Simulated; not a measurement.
**Ti3Si: a relaxation**

Aim: relax the cell and atoms of Ti3Si.

Computed with an electronic-structure code (DFT PBE, scalar-relativistic, plane waves, PAW, unless a step's input says otherwise).

2 further runs of the same task are left out: 1 that didn't finish, 1 set aside as unsound or not needed.

### Step 1. The system as given

The structure is cubic, space group Fm-3m (No. 225). Conventional cell: a = 6.289 Å, b = 6.289 Å, c = 6.289 Å, α = 90.00°, β = 90.00°, γ = 90.00°. Ti (site symmetry -43m) is surrounded by 4 Ti at 2.72 Å and 4 Si at 2.72 Å. Around Ti (site symmetry m-3m) lie 8 Ti at 2.72 Å. Around Si (site symmetry m-3m) lie 8 Ti at 2.72 Å.

Structure file:

```
Ti Si
1.0
     0.00000    3.14436    3.14436
     3.14436    0.00000    3.14436
     3.14436    3.14436    0.00000
Ti Si
3 1
Direct
  0.75000 0.75000 0.75000
  0.25000 0.25000 0.25000
  0.00000 0.00000 0.00000
  0.50000 0.50000 0.50000
```

Source of the structure: the Materials Project (structure only).

### Step 2. A first look at the start

input.yaml

```yaml
crystal:
  lattice:
    - [0.0, 3.144356, 3.144356]
    - [3.144356, 0.0, 3.144356]
    - [3.144356, 3.144356, 0.0]
  atoms:
    - { symbol: Ti, position: [0.75, 0.75, 0.75] }
    - { symbol: Ti, position: [0.25, 0.25, 0.25] }
    - { symbol: Ti, position: [0.0, 0.0, 0.0], spin: 1.0 }
    - { symbol: Si, position: [0.5, 0.5, 0.5] }
basis:
  ecutwfc: 420
kpoints:
  mp_grid: { grid: [6, 6, 6] }
hamiltonian:
  xc: pbe
scf:
  occupations: { method: gaussian, width: 0.1 }
  lower_state_search: "off"
output:
  forces: true
  stress: true
  eigenvalues: true
  populations: true
magnetization:
  spin_polarized: true
```

Started as:

```
> dft run input.yaml --threads 2 --pin off --max-ram 5120MiB --backend cpu --events-out ev --progress --plain --runs-dir out
```

The log of the run:

```text
Warning: RAYON_NUM_THREADS=2 ignored (pool sized by the plan → 2); use --threads N
Engine: dft, aarch64-unknown-linux-gnu
Pseudopotentials: kind: paw
Pseudopotential: Ti, paw, valence charge 12, recommended cutoff 420 eV (normal), Ti.paw
Pseudopotential: Si, paw, valence charge 4, recommended cutoff 420 eV (normal), Si.paw
Functional definition: PBE
  parameter kappa = 0.804
  parameter beta = 0.06672455060314922
  exchange = pbe_x(kappa = kappa, mu = beta*pi^2/3)
  correlation = pbe_c(beta = beta)
Crystal: 4 atoms, lattice volume = 62.176 Å³
Basis set: ecut = 420 eV, 1243 PW (Γ), exchange–correlation on 60×60×60 points (8 copies of the dense FFT grid, shifted against one another)
Bands: 25, of which v1, the nominal top of the filled ones, is band 20 counted from 1 (19 counted from 0)
Symmetry: 48 space group operations
Space group: Fm-3m (ITA 225), of the structure as read, at distance tolerance 4.0e-5 Å
Magnetic group: BNS 225.116 (UNI 1618), of the structure as read, at distance tolerance 4.0e-5 Å
k-points: 16 of 216
Non-local potential: Ti, projectors of the file, l = 0: 3, l = 1: 2, l = 2: 3, l = 3: 1
Non-local potential: Si, projectors of the file, l = 0: 2, l = 1: 2, l = 2: 2
PAW form: soft (Blöchl's): semilocal exchange-correlation on the pseudo side does not see the compensation charge
PAW one-centre angular grid: Ti, 590 points (default); XC on 64 Gauss nodes
PAW one-centre angular grid: Si, 110 points (default); XC on 64 Gauss nodes
Initial density: superposition of atomic densities (chi_scale 0.1, normalization cell)
Starting moments: Σ|m| = 1 μB on 1 of 4 sites
Initial wavefunctions: pseudopotential atomic-orbital guess
Functional: x = pbe(κ = 0.804, μ = 0.2195149727645171), c = pbe(β = 0.06672455060314922)
SCF iter   1: F=—  HF=-8136.378756 eV  |F-HF|=—  |Δ(HF+E_count)|=         —  Δρ=3.06e-2 (↑2.89e-2 ↓3.06e-2)  dr2=1.81e0  dr2_m=1.44e-1  M=0.970 μB ∫|m|=1.013 μB  β_m=0.30  ethr=3.10e-3  ⟨swp⟩=4.9  Hψ=3345  notcnv=0
preconditioner: auto → Kerker (q_TF=auto, 2.535 Å⁻¹)  [metal: Δε(μ)=0.013 eV  Ē_g=4.053 eV  σ=0.100 eV  W_gap=0.07  n_scr=14 (ndim 8)  ℏωp=18.8 eV  f_vac=0.000  D(μ)=6.77/eV (n_scr^D=88)]
spin=Collinear: Kerker preconditioning applied to the charge; magnetization (m = ρ↑ − ρ↓) channel mixes plain (no charge-response kernel on spin).
SCF iter   2: F=—  HF=-8136.146026 eV  |F-HF|=—  |Δ(HF+E_count)|=   2.33e-1  Δρ=2.24e-2 (↑2.24e-2 ↓1.43e-2)  dr2=4.09e-1  dr2_m=9.25e-2  M=1.097 μB ∫|m|=1.123 μB  β_m=0.30  ethr=3.10e-3  ⟨swp⟩=2.2  Hψ=1282  notcnv=0  defer=2
SCF iter   3: F=—  HF=-8136.095764 eV  |F-HF|=—  |Δ(HF+E_count)|=   5.03e-2  Δρ=1.35e-2 (↑1.35e-2 ↓1.08e-2)  dr2=1.68e-1  dr2_m=4.10e-2  M=1.151 μB ∫|m|=1.184 μB  β_m=0.30  ethr=1.02e-3  ⟨swp⟩=2.1  Hψ=1044  notcnv=0  defer=2
SCF iter   4: F=—  HF=-8136.076712 eV  |F-HF|=—  |Δ(HF+E_count)|=   1.91e-2  Δρ=7.22e-3 (↑7.22e-3 ↓6.67e-3)  dr2=3.18e-2  dr2_m=1.95e-2  M=1.201 μB ∫|m|=1.238 μB  β_m=1.00  ethr=4.19e-4  ⟨swp⟩=2.6  Hψ=1370  notcnv=0  defer=2
SCF iter   5: F=—  HF=-8136.092035 eV  |F-HF|=—  |Δ(HF+E_count)|=   1.53e-2  Δρ=3.05e-3 (↑2.15e-3 ↓3.05e-3)  dr2=1.19e-3  dr2_m=3.64e-3  M=1.360 μB ∫|m|=1.413 μB  β_m=1.00  ethr=7.96e-5  ⟨swp⟩=2.6  Hψ=1576  notcnv=0  defer=2
SCF iter   6: F=—  HF=-8136.098410 eV  |F-HF|=—  |Δ(HF+E_count)|=   6.37e-3  Δρ=1.97e-3 (↑1.59e-3 ↓1.97e-3)  dr2=3.90e-4  dr2_m=1.67e-3  M=1.449 μB ∫|m|=1.516 μB  β_m=1.00  ethr=2.99e-6  ⟨swp⟩=2.0  Hψ=1533  notcnv=0  defer=1
SCF iter   7: F=—  HF=-8136.101048 eV  |F-HF|=—  |Δ(HF+E_count)|=   2.64e-3  Δρ=1.28e-3 (↑1.28e-3 ↓8.36e-4)  dr2=3.03e-4  dr2_m=6.08e-4  M=1.493 μB ∫|m|=1.571 μB  β_m=1.00  ethr=9.76e-7  ⟨swp⟩=2.0  Hψ=1420  notcnv=0  defer=1
SCF iter   8: F=—  HF=-8136.102390 eV  |F-HF|=—  |Δ(HF+E_count)|=   1.34e-3  Δρ=6.25e-4 (↑4.35e-4 ↓6.25e-4)  dr2=5.91e-5  dr2_m=1.56e-4  M=1.515 μB ∫|m|=1.600 μB  β_m=0.30  ethr=7.58e-7  ⟨swp⟩=2.0  Hψ=1278  notcnv=0  defer=1
Mixer restart at iter 8: flushing history
spin-set hold released at iteration 8 (site moments contracting): the magnetisation degrees of freedom join the quasi-Newton model from the next iteration; the mixer history was flushed
SCF iter   9: F=—  HF=-8136.103280 eV  |F-HF|=—  |Δ(HF+E_count)|=   8.91e-4  Δρ=5.50e-4 (↑5.32e-4 ↓5.50e-4)  dr2=1.90e-5  dr2_m=1.62e-4  M=1.521 μB ∫|m|=1.608 μB  β_m=0.65  ethr=1.48e-7  ⟨swp⟩=2.1  Hψ=1073  notcnv=0  defer=1
SCF iter  10: F=—  HF=-8136.104524 eV  |F-HF|=—  |Δ(HF+E_count)|=   1.24e-3  Δρ=6.54e-4 (↑3.87e-4 ↓6.54e-4)  dr2=8.69e-4  dr2_m=3.89e-5  M=1.540 μB ∫|m|=1.633 μB  β_m=0.56  ethr=4.74e-8  ⟨swp⟩=2.6  Hψ=1527  notcnv=0  defer=1
SCF iter  11: F=—  HF=-8136.104469 eV  |F-HF|=—  |Δ(HF+E_count)|=   5.52e-5  Δρ=3.34e-4 (↑3.34e-4 ↓2.37e-4)  dr2=1.48e-5  dr2_m=4.51e-5  M=1.541 μB ∫|m|=1.636 μB  β_m=0.78  ethr=4.74e-8  ⟨swp⟩=2.4  Hψ=1492  notcnv=0  defer=1
SCF iter  12: F=—  HF=-8136.104525 eV  |F-HF|=—  |Δ(HF+E_count)|=   5.63e-5  Δρ=1.02e-4 (↑1.02e-4 ↓6.13e-5)  dr2=1.96e-6  dr2_m=3.71e-6  M=1.546 μB ∫|m|=1.644 μB  β_m=0.89  ethr=3.70e-8  ⟨swp⟩=2.0  Hψ=1385  notcnv=0  defer=1
SCF iter  13: F=—  HF=-8136.104530 eV  |F-HF|=—  |Δ(HF+E_count)|=   4.88e-6  Δρ=2.31e-5 (↑2.31e-5 ↓6.52e-6)  dr2=3.09e-7  dr2_m=1.14e-7  M=1.547 μB ∫|m|=1.647 μB  β_m=0.94  ethr=4.90e-9  ⟨swp⟩=2.1  Hψ=1394  notcnv=0  defer=1
iter 14 did not close the SCF: its close was put off for a magnetic moment that had not settled (scf_convergence_deferred on its scf_iter line)
SCF iter  14: F=-8136.104530 eV  HF=-8136.104530 eV  |F-HF|=5.48e-8  |Δ(HF+E_count)|=   7.17e-8  Δρ=6.03e-6 (↑5.48e-6 ↓6.03e-6)  dr2=5.45e-8  dr2_m=6.15e-9  M=1.547 μB ∫|m|=1.647 μB  β_m=0.81  ethr=2.50e-10  ⟨swp⟩=5.8  Hψ=3213  notcnv=0
SCF iter  15: F=-8136.104530 eV  HF=-8136.104530 eV  |F-HF|=2.49e-10  |Δ(HF+E_count)|=   1.22e-8  Δρ=6.39e-7 (↑4.12e-7 ↓6.39e-7)  dr2=1.61e-10  dr2_m=1.30e-10  M=1.547 μB ∫|m|=1.647 μB  ethr=1.36e-10  ⟨swp⟩=2.0  Hψ=2661  notcnv=0
SCF 1 converged in 15 iterations: F = -8136.104530 eV  dr2 = 1.61e-10
SCF converged after 15 iterations
Magnetization: 1.5471 μB (20.7735 up, 19.2265 down)
Absolute magnetization: 1.6624 μB (∫|ρ↑−ρ↓|, with the PAW one-centre terms)
Spin contamination: 0.0583 ħ² per cell (⟨S²⟩ above its minimum at these occupations)
Per-site moments (μB) at R_I (Å): [(0.16802469043116566, 1.1232755219985844), (0.16802469043116566, 1.1232755219985844), (0.8714220709177208, 1.1232755219985844), (-0.02935527979502012, 1.1232755219985844)]
Free energy (F): -8136.104530 eV
Harris-Foulkes:  -8136.104530 eV  (|F-HF|=2.49e-10)
Internal energy: -8136.093660 eV  (E = F + TS)
E sigma→0 (E₀):  -8136.099095 eV
Entropy (-TS):   -0.010870 eV (-2.717 meV/atom)
Fermi energy:    13.704472 eV
--- Per-component energies (eV) ---
  E_band       = -421.801059
  E_kinetic    = 865.040863
  E_local      = -2614.237285  (includes V_loc(G=0)·N_el)
  E_nonlocal   = 51.497515
  E_hartree    = 1105.359995
  E_xc         = -350.212467
  E_vxc        = -416.225266  (∫ρ·V_xc dr)
  E_paw        = -3657.737183  (= ΣΔE_a)
  E_vpaw       = -518.596703  (= ΣTr[D̂ρ^β])
  E_aug_tail   = 0.000371  (compensation charges beyond the density's cutoff)
  E_ewald      = -3535.805469
  E_smearing   = -0.010870  (= −TS)
  E_closure    = -0.000000  (closes the sum)
  Σ components = -8136.104530   (vs F -8136.104530, Δ=0.00e0)
--- Forces (eV/Å), atoms counted from 1 ---
  atom   1  Ti    -0.00000000    -0.00000000    -0.00000000
  atom   2  Ti     0.00000000    -0.00000000    -0.00000000
  atom   3  Ti    -0.00000000     0.00000000    -0.00000000
  atom   4  Si    -0.00000000     0.00000000    -0.00000000
  max |Σ_I F_I| component: 3.70e-17 eV/Å
--- Stress (GPa, compression-positive) ---
        0.054290       0.000000      -0.000000
       -0.000000       0.054290       0.000000
        0.000000       0.000000       0.054290
  P = ⅓ Tr σ = 0.0543 GPa (0.543 kbar)
--- Band table (eV; the first three rows and the last of 32) ---
  k-point 0 ↑: bands = ["-42.9748", "-42.8345", "-42.7140", "-19.3524", "-19.3524", "-19.3524", "-19.2373", "-19.2373", "-19.2373", "-18.8862", "-18.8862", "-18.8862", "4.1972", "10.8502", "10.8502", "10.8502", "11.5661", "11.5661", "13.2231", "13.2231", "13.2231", "15.5870", "15.8460", "15.8460", "15.8460"]
  k-point 1 ↑: bands = ["-42.9611", "-42.8379", "-42.7245", "-19.3940", "-19.3829", "-19.3829", "-19.2113", "-19.2113", "-19.1680", "-18.9179", "-18.8819", "-18.8819", "4.4816", "10.3274", "10.7295", "10.7295", "11.9835", "11.9835", "12.9874", "13.1691", "13.1691", "15.3049", "15.4746", "15.4746", "16.3437"]
  k-point 2 ↑: bands = ["-42.9268", "-42.8478", "-42.7493", "-19.4245", "-19.4245", "-19.4061", "-19.1797", "-19.1797", "-19.1353", "-18.9464", "-18.8723", "-18.8723", "5.1843", "9.3006", "10.6803", "10.6803", "12.6706", "12.6706", "12.6773", "13.1598", "13.1598", "14.7411", "14.8179", "14.8179", "16.4592"]
  k-point 15 ↓: bands = ["-42.7240", "-42.7154", "-42.0313", "-19.2507", "-19.1732", "-19.1296", "-19.0237", "-18.9313", "-18.9224", "-18.3245", "-18.2602", "-18.2367", "5.9121", "9.4971", "10.4362", "11.1223", "12.1333", "12.9040", "13.3064", "13.9384", "14.1199", "14.6328", "14.6329", "15.5312", "15.8715"]
--- Löwdin populations: 4 sites ---
  site symbol       q [e]    m [muB]
     0     Ti     11.6137     0.1854
     1     Ti     11.6137     0.1854
     2     Ti     11.8156     1.1313
     3     Si      4.5843    -0.0254
  spilling = 0.009320 (of n_electrons = 40.000000)
```

Run time: 5.2 s. Hardware: 2 threads of Arm Neoverse N1, shared host; peak memory 0.35 GiB.

Per atom:

```tsv
atom	moment in the atom's sphere (μB)	Löwdin electrons
Ti1	0.17	11.61
Ti2	0.17	11.61
Ti3	0.87	11.82
Si4	-0.03	4.58
```

The Löwdin counts miss 0.37 of the 40 electrons, which the atomic orbitals do not span, so they are no charges.

The probe gives pressure 0.1 GPa, largest force 0.00 eV/Å, gap on this mesh none (metal). By this gap the next run takes a mesh of 12×12×12.

[end of part 1 of 2]
